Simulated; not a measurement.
# GaBGeH (doublet): one geometry, many settings at a displaced geometry (v2), part 2 of 2

Gaussian basis; the settings change from run to run. Earlier steps stand in the parts before.

### 6 HF (UHF)/STO-3G

Input file in.yaml:

```yaml
crystal:
  periodic: [false, false, false]
  atoms:
    - {symbol: B, position_ang: [0.117621, 1.534671, 0.292432]}
    - {symbol: Ge, position_ang: [-0.047254, -0.146553, 1.183781]}
    - {symbol: Ga, position_ang: [0.029367, -0.122377, -1.276973]}
    - {symbol: H, position_ang: [0.112475, 2.566380, -0.116025]}
basis:
  gaussian: {orbitals: STO-3G}
magnetization: {spin_polarized: true, initial_magnetization: 1}
hamiltonian: {xc: hf}
output: {orbitals: {seedname: orbitals}}
```

Started as:

```sh
$ dft run in.yaml --threads 1 --pin off --events-out ev --progress --plain --max-ram 2393MiB
```

Log:

```text
Functional definition: HF
  name "HF"
  cite "Fock, Z. Phys. 61, 126 (1930) doi:10.1007/BF01340294"
  parent pbe
  exchange = exact_x
  correlation = 0
429 factors; integrals over basis functions are off by at most 1.6e-4 eV
mean field evaluation 1: about -108229.2239 eV, gradient 1.0e1 eV
mean field evaluation 2: about -108229.2342 eV, gradient 1.0e1 eV
mean field evaluation 4: about -108230.7206 eV, gradient 3.1e0 eV
mean field evaluation 8: about -108230.8656 eV, gradient 2.3e0 eV
mean field evaluation 16: about -108236.2420 eV, gradient 3.2e-1 eV
mean field evaluation 32: about -108236.2641 eV, gradient 1.4e-5 eV
mean field evaluation 64: about -108236.2622 eV, gradient 1.3e-2 eV
mean field evaluation 96: about -108236.2552 eV, gradient 1.1e0 eV
mean field evaluation 128: about -108236.2776 eV, gradient 2.3e-2 eV
mean field evaluation 160: about -108236.2534 eV, gradient 6.4e-2 eV
mean field evaluation 192: about -108236.2276 eV, gradient 1.4e-1 eV
mean field evaluation 224: about -108236.1707 eV, gradient 6.7e-1 eV
mean field evaluation 256: about -108235.5182 eV, gradient 1.0e0 eV
mean field evaluation 288: about -108232.0494 eV, gradient 1.8e1 eV
mean field evaluation 320: about -108235.8845 eV, gradient 6.9e-1 eV
mean field evaluation 352: about -108235.5731 eV, gradient 3.8e-1 eV
mean field evaluation 384: about -108234.7919 eV, gradient 1.0e0 eV
mean field evaluation 416: about -108234.0148 eV, gradient 8.6e-1 eV
mean field evaluation 448: about -108236.2851 eV, gradient 2.3e-6 eV
mean field evaluation 480: about -108236.2841 eV, gradient 2.4e-1 eV
mean field evaluation 512: about -108236.2451 eV, gradient 8.7e-2 eV
mean field evaluation 544: about -108236.1587 eV, gradient 5.2e-2 eV
mean field evaluation 576: about -108235.6671 eV, gradient 4.1e-1 eV
mean field evaluation 608: about -108236.2222 eV, gradient 3.3e-1 eV
mean field evaluation 640: about -108236.2731 eV, gradient 3.2e-2 eV
mean field evaluation 672: about -108233.9172 eV, gradient 6.1e0 eV
mean field evaluation 704: about -108236.2335 eV, gradient 7.3e-1 eV
mean field evaluation 736: about -108235.2249 eV, gradient 4.0e0 eV
mean field -108236.28507142 eV, -3977.6101111856 hartree, gradient 2.3e-6 eV, S^2 2.302458; 9 other end points of the search recorded, 0 dependent functions left out
reference -108236.28507142 eV, -3977.6101111856 hartree; 35, 34 occupied and 7, 8 virtual orbitals, 429 factors
Total energy: -108236.28507142 eV, -3977.6101111856 hartree
```

It took 22 s on 1 thread of Intel Xeon at 2.60GHz, shared host.

From the report: ⟨S²⟩ of the determinant 2.302 (pure doublet: 0.75). The determinant of HF (⟨S²⟩ 2.30) is far from a pure spin state, so its energy mixes those of several spin states; that is harmless only where they are near-degenerate.

### 7 BCCD(T) on UHF/cc-pVDZ

Edit in.yaml of step 6 so:

```diff
@@ -8,5 +8,5 @@
 basis:
-  gaussian: {orbitals: STO-3G}
+  gaussian: {orbitals: cc-pVDZ}
 magnetization: {spin_polarized: true, initial_magnetization: 1}
-hamiltonian: {xc: hf}
-output: {orbitals: {seedname: orbitals}}
+correlation: {method: bccd_t, electrons: outside_noble_gas}
+scf: {lower_state_search: off}
```

Same command.

Log:

```text
Functional definition: HF
  name "HF"
  cite "Fock, Z. Phys. 61, 126 (1930) doi:10.1007/BF01340294"
  parent pbe
  exchange = exact_x
  correlation = 0
these checks for a lower state are left out or cut short: stability, starts, cluster_reference, orbital_swaps, neighbouring_geometries, increment
829 factors; integrals over basis functions are off by at most 1.2e-3 eV
mean field evaluation 1: about -109490.0233 eV, gradient 1.1e1 eV
mean field evaluation 2: about -109490.0278 eV, gradient 1.1e1 eV
mean field evaluation 4: about -109491.4034 eV, gradient 1.8e0 eV
mean field evaluation 8: about -109491.4677 eV, gradient 2.0e-2 eV
mean field evaluation 16: about -109491.4677 eV, gradient 1.2e-2 eV
mean field evaluation 32: about -109491.4681 eV, gradient 7.7e-3 eV
mean field -109491.46807773 eV, -4023.7372358738 hartree, gradient 3.1e-6 eV, S^2 0.811721; 0 other end points of the search recorded, 0 dependent functions left out
29 core orbitals not correlated: weight in the atoms' cores, before any rotation towards them, 0.999 or more for the frozen orbitals, at most 0.001 for the correlated occupied ones
reference -109491.46807773 eV, -4023.7372358738 hartree; 6, 5 occupied and 38, 39 virtual orbitals, 829 factors
second order -5.65024746 eV of doubles, -0.00000000 eV of singles
cycle   1  -6.09458360 eV  change   -4.4e-1 eV  update   9.9e-2
cycle   2  -6.35333195 eV  change   -2.6e-1 eV  update   3.9e-2
cycle   3  -6.42042257 eV  change   -6.7e-2 eV  update   2.5e-2
cycle   4  -6.42147187 eV  change   -1.0e-3 eV  update   1.3e-2
cycle   5  -6.41626572 eV  change    5.2e-3 eV  update   9.4e-3
cycle   6  -6.41591529 eV  change    3.5e-4 eV  update   5.9e-3
cycle   7  -6.41486016 eV  change    1.1e-3 eV  update   2.9e-3
cycle   8  -6.41593767 eV  change   -1.1e-3 eV  update   1.7e-3
cycle   9  -6.41578629 eV  change    1.5e-4 eV  update   9.7e-4
cycle  10  -6.41568823 eV  change    9.8e-5 eV  update   5.8e-4
cycle  11  -6.41587710 eV  change   -1.9e-4 eV  update   3.7e-4
cycle  12  -6.41577468 eV  change    1.0e-4 eV  update   2.6e-4
cycle  13  -6.41589694 eV  change   -1.2e-4 eV  update   1.8e-4
cycle  14  -6.41588389 eV  change    1.3e-5 eV  update   1.3e-4
cycle  15  -6.41579928 eV  change    8.5e-5 eV  update   9.1e-5
cycle  16  -6.41580638 eV  change   -7.1e-6 eV  update   6.0e-5
cycle  17  -6.41578999 eV  change    1.6e-5 eV  update   4.0e-5
cycle  18  -6.41580281 eV  change   -1.3e-5 eV  update   2.4e-5
cycle  19  -6.41581043 eV  change   -7.6e-6 eV  update   1.2e-5
perturbative correction -0.43173095 eV, -0.0158658200 hartree
Total energy: -109498.31561912 eV, -4023.9888783784 hartree
Checks for a lower state left out: stability, starts, cluster_reference, orbital_swaps, neighbouring_geometries, increment
```

Wall time 7.5 s (1 thread of Intel Xeon at 2.60GHz, shared host).

From the report: ⟨S²⟩ of the determinant 0.812 (pure doublet: 0.75); correlation -6.8475 eV; largest double amplitude 0.10.

### 8 HF (UHF)/cc-pVDZ

Edit in.yaml of step 7 so:

```diff
@@ -10,3 +10,4 @@
 magnetization: {spin_polarized: true, initial_magnetization: 1}
-correlation: {method: bccd_t, electrons: outside_noble_gas}
-scf: {lower_state_search: off}
+hamiltonian: {xc: hf}
+scf: {lower_state_search: full}
+output: {orbitals: {seedname: orbitals}}
```

Same command.

Log:

```text
Functional definition: HF
  name "HF"
  cite "Fock, Z. Phys. 61, 126 (1930) doi:10.1007/BF01340294"
  parent pbe
  exchange = exact_x
  correlation = 0
829 factors; integrals over basis functions are off by at most 1.2e-3 eV
mean field evaluation 1: about -109490.0233 eV, gradient 1.1e1 eV
mean field evaluation 2: about -109490.0278 eV, gradient 1.1e1 eV
mean field evaluation 4: about -109491.4034 eV, gradient 1.8e0 eV
mean field evaluation 8: about -109491.4677 eV, gradient 2.0e-2 eV
mean field evaluation 16: about -109491.4677 eV, gradient 1.2e-2 eV
mean field evaluation 32: about -109491.4681 eV, gradient 7.7e-3 eV
mean field evaluation 64: about -109490.7068 eV, gradient 2.6e0 eV
mean field evaluation 96: about -109491.4054 eV, gradient 5.2e-1 eV
mean field evaluation 128: about -109491.3469 eV, gradient 7.0e-1 eV
mean field evaluation 160: about -109491.3721 eV, gradient 2.3e-1 eV
mean field evaluation 192: about -109491.3920 eV, gradient 3.5e-1 eV
mean field evaluation 224: about -109491.4672 eV, gradient 7.0e-3 eV
mean field evaluation 256: about -109490.5673 eV, gradient 1.5e0 eV
mean field evaluation 288: about -109490.5778 eV, gradient 4.9e-1 eV
mean field evaluation 320: about -109491.4626 eV, gradient 2.9e-2 eV
mean field evaluation 352: about -109491.4602 eV, gradient 1.8e-1 eV
mean field evaluation 384: about -109491.2951 eV, gradient 6.8e-2 eV
mean field -109491.46807773 eV, -4023.7372358738 hartree, gradient 7.4e-6 eV, S^2 0.811695; 6 other end points of the search recorded, 0 dependent functions left out
reference -109491.46807773 eV, -4023.7372358738 hartree; 35, 34 occupied and 38, 39 virtual orbitals, 829 factors
Total energy: -109491.46807773 eV, -4023.7372358738 hartree
```

It took 23 s on 1 thread of Intel Xeon at 2.60GHz, shared host.

From the report: ⟨S²⟩ of the determinant 0.812 (pure doublet: 0.75).

### 9 HF (UHF)/cc-pVDZ

Edit in.yaml of step 8 so:

```diff
@@ -11,3 +11,3 @@
 hamiltonian: {xc: hf}
-scf: {lower_state_search: full}
+scf: {lower_state_search: off}
 output: {orbitals: {seedname: orbitals}}
```

The command is unchanged.

Log:

```text
Functional definition: HF
  name "HF"
  cite "Fock, Z. Phys. 61, 126 (1930) doi:10.1007/BF01340294"
  parent pbe
  exchange = exact_x
  correlation = 0
these checks for a lower state are left out or cut short: stability, starts, cluster_reference, orbital_swaps, neighbouring_geometries, increment
829 factors; integrals over basis functions are off by at most 1.2e-3 eV
mean field evaluation 1: about -109490.0233 eV, gradient 1.1e1 eV
mean field evaluation 2: about -109490.0278 eV, gradient 1.1e1 eV
mean field evaluation 4: about -109491.4034 eV, gradient 1.8e0 eV
mean field evaluation 8: about -109491.4677 eV, gradient 2.0e-2 eV
mean field evaluation 16: about -109491.4677 eV, gradient 1.2e-2 eV
mean field evaluation 32: about -109491.4681 eV, gradient 7.7e-3 eV
mean field -109491.46807773 eV, -4023.7372358738 hartree, gradient 3.1e-6 eV, S^2 0.811721; 0 other end points of the search recorded, 0 dependent functions left out
reference -109491.46807773 eV, -4023.7372358738 hartree; 35, 34 occupied and 38, 39 virtual orbitals, 829 factors
Total energy: -109491.46807773 eV, -4023.7372358738 hartree
Checks for a lower state left out: stability, starts, cluster_reference, orbital_swaps, neighbouring_geometries, increment
```

Run time: 4.8 s. Hardware: 1 thread of Intel Xeon at 2.60GHz, shared host.

From the report: ⟨S²⟩ of the determinant 0.812 (pure doublet: 0.75).

### 10 HF (ROHF)/cc-pVDZ

Edit in.yaml of step 9 so:

```diff
@@ -9,5 +9,4 @@
   gaussian: {orbitals: cc-pVDZ}
-magnetization: {spin_polarized: true, initial_magnetization: 1}
-hamiltonian: {xc: hf}
-scf: {lower_state_search: off}
+magnetization: {spin_polarized: false, initial_magnetization: 1}
+hamiltonian: {xc: hf, pseudopotentials: {relativity: scalar}}
 output: {orbitals: {seedname: orbitals}}
```

The command is unchanged.

Log:

```text
Functional definition: HF
  name "HF"
  cite "Fock, Z. Phys. 61, 126 (1930) doi:10.1007/BF01340294"
  parent pbe
  exchange = exact_x
  correlation = 0
829 factors; integrals over basis functions are off by at most 1.2e-3 eV
mean field evaluation 1: about -110365.2173 eV, gradient 1.4e1 eV
mean field evaluation 2: about -110365.2213 eV, gradient 1.4e1 eV
mean field evaluation 4: about -110366.4323 eV, gradient 2.1e0 eV
mean field evaluation 8: about -110366.4745 eV, gradient 2.0e-2 eV
mean field evaluation 16: about -110365.1592 eV, gradient 8.2e0 eV
mean field evaluation 32: about -110366.2664 eV, gradient 9.0e-1 eV
mean field evaluation 64: about -110366.2293 eV, gradient 1.5e0 eV
mean field evaluation 96: about -110366.4701 eV, gradient 2.5e-1 eV
mean field -110366.47446726 eV, -4055.8931275887 hartree, gradient 1.7e-5 eV, S^2 0.750000; 2 other end points of the search recorded, 0 dependent functions left out
reference -110366.47446726 eV, -4055.8931275887 hartree; 35, 34 occupied and 38, 39 virtual orbitals, 829 factors
Total energy: -110366.47446726 eV, -4055.8931275887 hartree
Relativity: scalar
```

It took 5 s on 1 thread of Intel Xeon at 2.60GHz, shared host.

### 11 All runs side by side

| level | correlated | functions | energy (eV) | time |
| --- | --- | --- | --- | --- |
| HF (ROHF)/cc-pVDZ |  | 73 | -109491.3163 | 5.5 s |
| MP2 on UHF/STO-3G | outside noble gas | 42 | -108238.0361 | 4.9 s |
| MP2 on UHF/cc-pVDZ | outside noble gas | 73 | -109497.1183 | 38 s |
| NEVPT2(5,8)/STO-3G (mean of several states) | outside noble gas | 42 | -108238.9736 | 25 s |
| HF (UHF)/STO-3G |  | 42 | -108236.2851 | 22 s |
| BCCD(T) on UHF/cc-pVDZ | outside noble gas | 73 | -109498.3156 | 7.5 s |
| HF (UHF)/cc-pVDZ |  | 73 | -109491.4681 | 23 s |
| HF (UHF)/cc-pVDZ |  | 73 | -109491.4681 | 4.8 s |
| HF (ROHF)/cc-pVDZ (relativity set) |  | 73 | -110366.4745 | 5 s |

### 12 Outcome

The summary covers parts 1 to 2.

| quantity | value |
| --- | --- |
| runs | 9 |
| quickest | HF (UHF)/cc-pVDZ, 4.8 s |
| slowest | MP2 on UHF/cc-pVDZ, 38 s |

Total energies in different bases, with other cores or another treatment of relativity can't be set against each other. «valence» and «outside noble gas» are the program's key words; the logs give how many orbitals each freezes, and for Ga to Kr the 3d shell needn't follow the word's plain sense. MP2 on UHF/cc-pVDZ took 8 times as long as HF (UHF)/cc-pVDZ; the jobs differ in more than the method.
